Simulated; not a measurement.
# AgPdO2: densities and their differences

Aim: see in AgPdO2 how the density differs from that of free atoms, which states sit where, how the density follows a moved atom, where an added electron goes and how compression changes the bonding charge. The geometry is as listed and is not relaxed.

Computed with an electronic-structure code (DFT r2SCAN, scalar-relativistic, plane waves, PAW, unless a step's input says otherwise).

## 1. The system as given

It takes space group P2/m (No. 10, monoclinic). The conventional cell has a = 6.203 Å, b = 3.024 Å, c = 6.352 Å, α = 90.00°, β = 117.51°, γ = 90.00°. Around Ag (site symmetry 2/m) lie 2 O at 2.10 Å. Ag (site symmetry 2/m) is surrounded by 2 O at 2.19 Å. Pd (site symmetry 2/m) is surrounded by 6 O at 2.01 to 2.02 Å. Pd (site symmetry 2/m) is surrounded by 4 O at 2.02 Å. Around O (site symmetry m) lie 3 Pd at 2.02 Å. Around O (site symmetry m) lie 2 Pd at 2.01 Å and 2 Ag at 2.10 to 2.19 Å.

Coordinates:

```xyz
8
Lattice="6.2027 0.0000 0.0000 0.0000 3.0238 0.0000 -2.9337 0.0000 5.6336" Properties=species:S:1:pos:R:3 pbc="T T T"
Ag    3.1014    0.0000    0.0000
Ag    1.6345    0.0000    2.8168
Pd   -1.4669    1.5119    2.8168
Pd    0.0000    0.0000    0.0000
O     3.3635    1.5119    4.3031
O    -0.4012    0.0000    3.6135
O     3.6702    0.0000    2.0200
O    -0.0945    1.5119    1.3305
```

The structure comes from the Materials Project (structure only).

## 2. Ground state at the listed geometry

Contents of input.yaml:

```yaml
crystal:
  lattice:
    - [6.2027297298, 0.0, 0.0]
    - [0.0, 3.0238307, 0.0]
    - [-2.9337057516, 0.0, 5.6335697004]
  atoms:
    - { symbol: Ag, position: [0.5, 0.0, 0.0] }
    - { symbol: Ag, position: [0.5, 0.0, 0.5] }
    - { symbol: Pd, position: [0.0, 0.5, 0.5] }
    - { symbol: Pd, position: [0.0, 0.0, 0.0] }
    - { symbol: O, position: [0.90353924, 0.5, 0.76383488] }
    - { symbol: O, position: [0.23870265, 0.0, 0.64142843] }
    - { symbol: O, position: [0.76129735, 0.0, 0.35857157] }
    - { symbol: O, position: [0.09646076, 0.5, 0.23616512] }
basis:
  ecutwfc: 500
  fft_grid_basis: typed
kpoints:
  mp_grid: { grid: [6, 8, 6] }
hamiltonian:
  xc: r2scan
  pseudopotentials: { kind: paw }
scf:
  occupations: { method: gaussian, width: 0.05 }
output:
  forces: true
  stress: true
  eigenvalues: true
  bader: true
  write_density: true
  volumetric_format: npy
  elf: true
```

Started as:

```console
> dft run input.yaml --threads 2 --pin off --max-ram 4096MiB --backend cpu --events-out ev --progress --plain --runs-dir out
```

The log of the run, cut to the lines that bear on the results:

```text
Warning: RAYON_NUM_THREADS=2 ignored (pool sized by the plan → 2); use --threads N
[...]
Pseudopotentials: kind: paw
Pseudopotential: Ag, paw, valence charge 19, recommended cutoff 500 eV (meta_gga), Ag.paw
Pseudopotential: Pd, paw, valence charge 18, recommended cutoff 500 eV (meta_gga), Pd.paw
Pseudopotential: O, paw, valence charge 6, recommended cutoff 500 eV (meta_gga), O.paw
Functional definition: r2SCAN
[...]
Crystal: 8 atoms, lattice volume = 105.663 Å³
Basis set: ecut = 500 eV, 2689 PW (Γ), exchange–correlation on 192×96×192 points (64 copies of the dense FFT grid, shifted against one another)
Bands: 59, of which v1, the nominal top of the filled ones, is band 49 counted from 1 (48 counted from 0)
Symmetry: 4 space group operations
Space group: P2/m (ITA 10), of the structure as read, at distance tolerance 4.7e-5 Å
k-points: 100 of 288
[...]
SCF iter   1: F=—  HF=-31446.794468 eV  |F-HF|=—  |Δ(HF+E_count)|=         —  Δρ=2.10e-2  dr2=4.08e-1  dr2_τ=3.72e-1  ethr=1.77e-3  ⟨swp⟩=5.9  Hψ=21724  notcnv=0  defer=88
[...]
SCF iter  10: F=-31446.821128 eV  HF=-31446.821128 eV  |F-HF|=5.18e-9  |Δ(HF+E_count)|=   5.18e-9  Δρ=5.20e-6  dr2=2.57e-8  dr2_τ=3.57e-9  ethr=1.02e-10  ⟨swp⟩=9.6  Hψ=22848  notcnv=0
[...]
SCF converged after 10 iterations
Free energy (F): -31446.821128 eV
[...]
E sigma→0 (E₀):  -31446.821128 eV
Entropy (-TS):   -0.000000 eV (-0.000 meV/atom)
Fermi energy:    12.346222 eV
[...]
--- Forces (eV/Å), atoms counted from 1 ---
  atom   1  Ag     0.00000000     0.00000000     0.00000000
  atom   2  Ag     0.00000000     0.00000000     0.00000000
  atom   3  Pd     0.00000000     0.00000000     0.00000000
  atom   4  Pd     0.00000000     0.00000000     0.00000000
  atom   5  O      0.01274726     0.00000000    -0.00831569
  atom   6  O     -0.06398060     0.00000000    -0.04467741
  atom   7  O      0.06398060    -0.00000000     0.04467741
  atom   8  O     -0.01274726    -0.00000000     0.00831569
[...]
--- Stress (GPa, compression-positive) ---
       -0.083171       0.000000       0.088848
        0.000000      -0.326373      -0.000000
        0.088852      -0.000000      -0.033764
  P = ⅓ Tr σ = -0.1478 GPa (-1.478 kbar)
--- Band table (eV; the first three rows and the last of 100) ---
[...]
--- Bader charges: 8 sites ---
  site symbol  charge [e]  shift [e]
     0     Ag      0.5542     0.0000
     1     Ag      0.6624     0.0007
     2     Pd      1.4701     0.0037
     3     Pd      0.9108     0.0032
     4      O     -0.8958     0.0020
     5      O     -0.9029     0.0011
     6      O     -0.9029     0.0011
     7      O     -0.8958     0.0020
  estimated error of the sums over rays = 3.8e-4 e
```

Wall time 2.3 min (2 threads of Arm Neoverse N1, shared host); peak memory 0.93 GiB.

## 3. Density, ELF and deformation density

Density in a lattice plane of the grid's cell (edges 6.20 and 6.35 Å, at 0.000 of the third edge), which holds Ag and Pd and O.

Values in e/Å³, 12 rows by 12 columns:
```
 7.88  1.35  0.18  0.14  1.02  7.13  7.91  1.30  0.17  0.17  1.13  7.50
 0.55  0.15  0.09  0.22  0.55  0.93  0.51  0.15  0.08  0.14  0.47  0.98
 0.08  0.08  0.36  1.64  1.49  0.38  0.13  0.12  0.11  0.10  0.13  0.13
 0.07  0.26  2.64  6.97  2.64  0.36  0.51  0.96  0.41  0.12  0.07  0.06
 0.15  0.61  3.74  4.55  0.85  1.25  7.91  7.26  1.03  0.14  0.11  0.11
 0.22  0.40  0.71  0.46  0.59  8.23 21.06  8.23  0.59  0.46  0.71  0.40
 0.15  0.11  0.11  0.14  1.03  7.26  7.91  1.25  0.85  4.55  3.74  0.61
 0.07  0.06  0.07  0.12  0.41  0.96  0.51  0.36  2.64  6.97  2.64  0.26
 0.08  0.13  0.13  0.10  0.11  0.12  0.13  0.38  1.49  1.64  0.36  0.08
 0.55  0.98  0.47  0.14  0.08  0.15  0.51  0.93  0.55  0.22  0.09  0.15
 7.87  7.50  1.13  0.17  0.17  1.30  7.91  7.13  1.02  0.14  0.18  1.35
13.70  7.77  0.66  0.15  0.61  8.25 21.06  8.25  0.61  0.15  0.66  7.77
```
Columns run along the first of these edges and rows up along the second, over one cell in 12 and 12 even steps from the bottom left corner. Atoms in the plane (fractional): Ag at (0.50, 0.00), Ag at (0.50, 0.50), Pd at (0.00, 0.00), O at (0.24, 0.64), O at (0.76, 0.36).

ELF in the same plane.

Ten even steps from ' ' (0.02) to '@' (0.87):
```
==****==::......--++##%%%%**++--......::==++++==
##**==::..    ..::==++****++--::....::--==**####
==--..      ......::::----::....  ....::--++++++
..      ..--++++==::......          ............
      ..++%%@@@@%%**--..      ..                
    ..**%%@@%%%%@@%%==......::::..              
  ..==%%%%++--##@@##....--======::..            
  ..++%%##**##@@%%::..==******++--..            
  ..++%%%%@@@@%%--..==##%%%%##++::  ..::--::..  
  ..--**%%%%**....==##%%@@%%##==....**%%%%**--..
    ..::--::..  ::++##%%%%##==..--%%@@@@%%%%++..
              ..--++******==..::%%@@##**##%%++..
              ..::======--....##@@##--++%%%%==..
                ..::::......==%%@@%%%%@@%%**..  
                  ..      ..--**%%@@@@%%++..    
..............          ......::==++++--..      
==++++++--::....  ....::----::::......      ..--
######**==--::....::--++****++==::..    ..::==**
====++++==::......--++**%%%%##++--......::==****
..--++++--::....::++**%%@@%%**++::....::--++++--
```
Columns run along the first of these edges and rows up along the second, over one cell in 24 and 20 even steps from the bottom left corner. Atoms in the plane (fractional): Ag at (0.50, 0.00), Ag at (0.50, 0.50), Pd at (0.00, 0.00), O at (0.24, 0.64), O at (0.76, 0.36).

Both are smooth fields of the valence electrons: close to the nuclei they are not physical.

Outside the cores ELF peaks at 0.88 in the shell around O, 0.6 Å from O; 0.87 beside O, off the lines to its neighbours, 0.6 Å from O; 0.81 on the O–Pd line, 0.7 Å from O.

The reference for the deformation density is the superposition of neutral spherical atoms (taken from a run stopped after its first cycle, not shown).

Deformation density: the crystal less neutral atoms. These are valence pseudo-densities (PAW): inside the atomic spheres they are not the true ones.

Deformation density in a lattice plane of the grid's cell (edges 6.20 and 6.35 Å, at 0.000 of the third edge), which holds Ag and Pd and O.

Ten even steps from ' ' (-175.02 × 10⁻³ e/Å³) to '@' (383.94 × 10⁻³ e/Å³):
```
==**----------::::::--::::----------------::****
**==----------::..    ..------------------==%%%%
::::----------::::    ..::::--------------::::::
::::--------======--::::::::------------::::::::
::::------++**##**==------::::----------::::::::
::------++%%@@++====----::::::--::::::::::::::::
::----====--::++**==--::::::----::::::::::::::::
::--====::--@@@@**--::..--------::::::::::::::::
::--======**##++--....--::::--::..::----------::
::----========--..  ::::  ::::  ..--========----
::::----------::..::--::::--....--++##**======--
::::::::::::::::::--------..::--**@@@@--::====--
::::::::::::::::::----::::::--==**++::--====----
::::::::::::::::::--::::::----====++@@%%++------
::::::::::----------::::------==**##**++------::
::::::::::------------::::::::--======--------::
::::::::--------------::::..    ::::----------::
**%%%%==------------------..    ..::----------==
==****::----------------::::--::::::----------**
::++....--------------..  ..--------------....++
```
Columns run along the first of these edges and rows up along the second, over one cell in 24 and 20 even steps from the bottom left corner. Atoms in the plane (fractional): Ag at (0.50, 0.00), Ag at (0.50, 0.50), Pd at (0.00, 0.00), O at (0.24, 0.64), O at (0.76, 0.36).

*What does the deformation density say about the bonding?*

- O–Pd (2.01 Å): Δρ is −0.07 e/Å³ at the midpoint, with little build-up between the atoms.
- Ag–O (2.10 Å): Δρ is −0.02 e/Å³ at the midpoint, with little build-up between the atoms.
- Ag–O (2.19 Å): Δρ is −0.02 e/Å³ at the midpoint: little charge gathers at the midpoint.
- Outside the cores the largest gain is 0.25 e/Å³, at the edge of the O core regions, and the largest loss 0.25 e/Å³, at the edge of the Pd core regions.
- The rearranged charge, half the integral of |Δρ|, is about 0.27 e an atom.
- Bader charges: Ag +0.55 to +0.66, Pd +0.91 to +1.47 and O −0.90 e.

*Does the calculation give a gap?*

It is gapped, with a Kohn–Sham gap of 0.29 eV on the k-point mesh.

## 4. Energy-resolved densities and projections

The windows are set from the levels of the base run, in eV from its Fermi level.

input.yaml: that of step 2 with these lines changed.

```diff
@@ -24,9 +24,26 @@
   occupations: { method: gaussian, width: 0.05 }
+  n_extra_bands: 8
 output:
   forces: true
-  stress: true
+  stress: false
   eigenvalues: true
-  bader: true
-  write_density: true
+  bader: false
+  write_density: false
   volumetric_format: npy
-  elf: true
+  band_densities:
+    - { e_range: [-0.74, -0.13] }
+    - { e_range: [0.14, 0.75] }
+    - { e_range: [-8.39, -5.58] }
+    - { e_range: [-5.58, -2.79] }
+    - { e_range: [-20.77, -19.14] }
+  dos:
+    e_range: [-30, 8]
+    de: 0.02
+    method: { smearing: { sigma: 0.03, scheme: gaussian } }
+    projected: { site_lists: { Ag: [Ag], O: [O], Pd: [Pd] } }
+checkpoint:
+  read: start.run
+  write: ck
+  compress: false
+  write_wavefunctions: false
+  write_every: 100000
```

Started as:

```console
> dft run input.yaml --threads 2 --pin off --max-ram 4096MiB --backend cpu --events-out ev --progress --plain --runs-dir out
```

The log of the run, cut to the lines that bear on the results:

```text
Warning: RAYON_NUM_THREADS=2 ignored (pool sized by the plan → 2); use --threads N
scf.n_extra_bands = 8 over 49 filled bands (N_el = 98.0): the run solves 57 bands
[...]
[... 5 set-up lines as earlier in the session ...]
[...]
Crystal: 8 atoms, lattice volume = 105.663 Å³
Basis set: ecut = 500 eV, 2689 PW (Γ), exchange–correlation on 192×96×192 points (64 copies of the dense FFT grid, shifted against one another)
Bands: 57, of which v1, the nominal top of the filled ones, is band 49 counted from 1 (48 counted from 0)
[... 2 set-up lines as earlier in the session ...]
[...]
  atom   1  Ag     0.00000000     0.00000000     0.00000000
  atom   2  Ag     0.00000000     0.00000000     0.00000000
  atom   3  Pd     0.00000000     0.00000000     0.00000000
  atom   4  Pd     0.00000000     0.00000000    -0.00000000
  atom   5  O      0.01277928     0.00000000    -0.00832122
  atom   6  O     -0.06395354     0.00000000    -0.04466824
  atom   7  O      0.06395354    -0.00000000     0.04466824
  atom   8  O     -0.01277928    -0.00000000     0.00832122
[...]
--- Band table (eV; the first three rows and the last of 100) ---
[...]
--- Band densities, each state counted as filled ---
  window                                       electrons  max residual (eV)  cut levels
  e_range: [-0.74, -0.13]                       2.152778             2.3e-6           0
  e_range: [0.14, 0.75]                         0.986111             9.0e-5           0
  e_range: [-8.39, -5.58]                      12.986111             2.3e-6           0
  e_range: [-5.58, -2.79]                      26.173611             2.4e-6           0
  e_range: [-20.77, -19.14]                     8.000000             2.3e-6           0
```

Run time: 65 s. Hardware: 2 threads of Arm Neoverse N1, shared host; peak memory 0.91 GiB.

```
window (eV from the valence-band maximum)                                        what it holds  electrons a cell                       main Löwdin character
                        −20.6 to −19.0 eV  a separate group of bands (semicore or deep states)              8.00                                 O 2s (90 %)
                          −8.2 to −5.4 eV            the lower third of the upper valence band             12.99  O 2p (55 %), Pd 4d (30 %) and Ag 4d (10 %)
                          −5.4 to −2.6 eV           the middle third of the upper valence band             26.17  Ag 4d (50 %), O 2p (30 %) and Pd 4d (20 %)
                           −0.6 to 0.0 eV                          the top of the valence band              2.15  O 2p (40 %), Pd 4d (40 %) and Ag 4d (20 %)
                          +0.3 to +0.9 eV                    the bottom of the conduction band              0.99                Pd 4d (45 %) and O 2p (35 %)
```

Density of the top of the valence band, scaled to one electron a cell, in a lattice plane of the grid's cell (edges 6.20 and 6.35 Å, at 0.000 of the third edge), which holds Ag and Pd and O.

Ten even steps from '0' (0.03 × 10⁻³ per Å³) to '9' (376.90 × 10⁻³ per Å³):
```
321000000012111000001598
100000000021000000002463
000000000000000000001110
000000000000000000000000
000000000000000000000000
000002310000000000000000
000012210000000000000000
000002310000000000000000
000001100023211000000000
000000000144344100000000
000000000011232000110000
000000000000000001320000
000000000000000001221000
000000000000000001320000
000000000000000000000000
000000000000000000000000
001110000000000000000000
136420000000012000000000
389510000011121000000012
664200000011211000000246
```
Columns run along the first of these edges and rows up along the second, over one cell in 24 and 20 even steps from the bottom left corner. Atoms in the plane (fractional): Ag at (0.50, 0.00), Ag at (0.50, 0.50), Pd at (0.00, 0.00), O at (0.24, 0.64), O at (0.76, 0.36).

Löwdin projections on the PAW files' atomic orbitals give O 2p (40 %), Pd 4d (40 %) and Ag 4d (20 %). In space (atomic cells sized by Bader volumes) the density divides as Pd about 40 %, O about 35 % and Ag about 20 %. It nearly vanishes midway along O–Pd contacts. It nearly vanishes midway along Ag–O contacts. The states are tightly held on the atoms.

## 5. Moving O7 by 0.10 Å

The shift is (0.000, 0.100, 0.000) Å; all periodic copies of the atom move with it.

input.yaml: that of step 2 with these lines changed.

```diff
@@ -12,3 +12,3 @@
     - { symbol: O, position: [0.23870265, 0.0, 0.64142843] }
-    - { symbol: O, position: [0.76129735, 0.0, 0.35857157] }
+    - { symbol: O, position: [0.76129735, 0.0330706345, 0.35857157] }
     - { symbol: O, position: [0.09646076, 0.5, 0.23616512] }
@@ -31,2 +31 @@
   volumetric_format: npy
-  elf: true
```

Started as:

```console
> dft run input.yaml --threads 2 --pin off --max-ram 4096MiB --backend cpu --events-out ev --progress --plain --runs-dir out
```

The log of the run, cut to the lines that bear on the results:

```text
Warning: RAYON_NUM_THREADS=2 ignored (pool sized by the plan → 2); use --threads N
[...]
[... 5 set-up lines as earlier in the session ...]
[...]
Crystal: 8 atoms, lattice volume = 105.663 Å³
Basis set: ecut = 500 eV, 2689 PW (Γ), exchange–correlation on 192×96×192 points (64 copies of the dense FFT grid, shifted against one another)
Bands: 59, of which v1, the nominal top of the filled ones, is band 49 counted from 1 (48 counted from 0)
Symmetry: 1 space group operations
Space group: P1 (ITA 1), of the structure as read, at distance tolerance 4.7e-5 Å
k-points: 148 of 288 (time reversal used)
[...]
  atom   2  Ag     0.01012114     0.02878444     0.00053686
  atom   3  Pd     0.16483597     1.19078981     0.12660379
  atom   4  Pd    -0.00268504    -0.02524331     0.00124942
  atom   5  O      0.01334350     0.04191893    -0.00340190
  atom   6  O     -0.05207277    -0.00035617    -0.03725239
  atom   7  O     -0.13217589    -1.35473027    -0.10347418
  atom   8  O     -0.00988603     0.01262214     0.00591366
[...]
--- Stress (GPa, compression-positive) ---
        0.193075       1.971050       0.317280
        1.971050       0.102444       1.640673
        0.317284       1.640672       0.147981
  P = ⅓ Tr σ = 0.1478 GPa (1.478 kbar)
--- Band table (eV; the first three rows and the last of 148) ---
[...]
--- Bader charges: 8 sites ---
  site symbol  charge [e]  shift [e]
     0     Ag      0.5543     0.0000
     1     Ag      0.6624     0.0007
     2     Pd      1.4713     0.0041
     3     Pd      0.9109     0.0032
     4      O     -0.8960     0.0020
     5      O     -0.9035     0.0011
     6      O     -0.9035     0.0014
     7      O     -0.8959     0.0020
  estimated error of the sums over rays = 4.2e-4 e
```

It took 4.3 min on 2 threads of Arm Neoverse N1, shared host; peak memory 1.1 GiB.

Change of the density less the rigid motion of the neutral atom's own density.

About 0.11 e is rearranged in the cell. The largest gain outside the cores, 0.05 e/Å³, lies 1.1 Å from a Pd nucleus, and the largest loss, 0.05 e/Å³, at the edge of the O core regions.

The force on it changes by 1.35 eV/Å along the move, against it: a stiffness of about 14 eV/Å² for this sublattice shift.

(Continued in part 2 of 2.)
